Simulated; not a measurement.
# Al2O3: the cost of one run

Program: an electronic-structure code. Level of theory: DFT PBEsol, scalar-relativistic, plane waves, PAW. These are calculated values, not measurements.

## 1. The starting structure

The structure is trigonal, space group R3m (No. 160). The conventional cell has a = 3.002 Å, b = 3.002 Å, c = 17.300 Å, α = 90.00°, β = 90.00°, γ = 120.00°. Al (site symmetry 3m) has 6 O at 1.96 to 1.98 Å as nearest neighbours. Al (site symmetry 3m) is surrounded by 5 O at 1.73 to 1.96 Å. O (site symmetry 3m) is surrounded by 3 Al at 1.73 Å. O (site symmetry 3m) is surrounded by 4 Al at 1.92 to 1.98 Å. O (site symmetry 3m) has 4 Al at 1.96 Å as nearest neighbours.

As a file:

```
CELL_PARAMETERS angstrom
1.50084 0.86651 5.76671
-1.50084 0.86651 5.76671
0.00000 -1.73302 5.76671
ATOMIC_POSITIONS crystal
Al 0.80706 0.80706 0.80706
Al 0.30674 0.30674 0.30674
O 0.97183 0.97183 0.97183
O 0.41788 0.41788 0.41788
O 0.19349 0.19349 0.19349
```

The structure comes from the Materials Project (structure only).

## 2. Probe: one point at the start

input.yaml

```yaml
crystal:
  lattice:
    - [1.500843248, 0.8665122532, 5.76671378]
    - [-1.500843248, 0.8665122532, 5.76671378]
    - [0.0, -1.7330245065, 5.76671378]
  atoms:
    - { symbol: Al, position: [0.80706128, 0.80706128, 0.80706128] }
    - { symbol: Al, position: [0.30673961, 0.30673961, 0.30673961] }
    - { symbol: O, position: [0.97182741, 0.97182741, 0.97182741] }
    - { symbol: O, position: [0.41787587, 0.41787587, 0.41787587] }
    - { symbol: O, position: [0.19349481, 0.19349481, 0.19349481] }
basis:
  ecutwfc: 420
kpoints:
  mp_grid: { grid: [9, 9, 9] }
hamiltonian:
  xc: pbesol
scf:
  occupations: { method: gaussian, width: 0.1 }
output:
  forces: true
  stress: true
  eigenvalues: true
```

**Question.** How long does this run take on 1 thread of an Arm CPU, shared host, and how much memory does it need?

About 5.4 s, with a peak of 0.34 GiB.
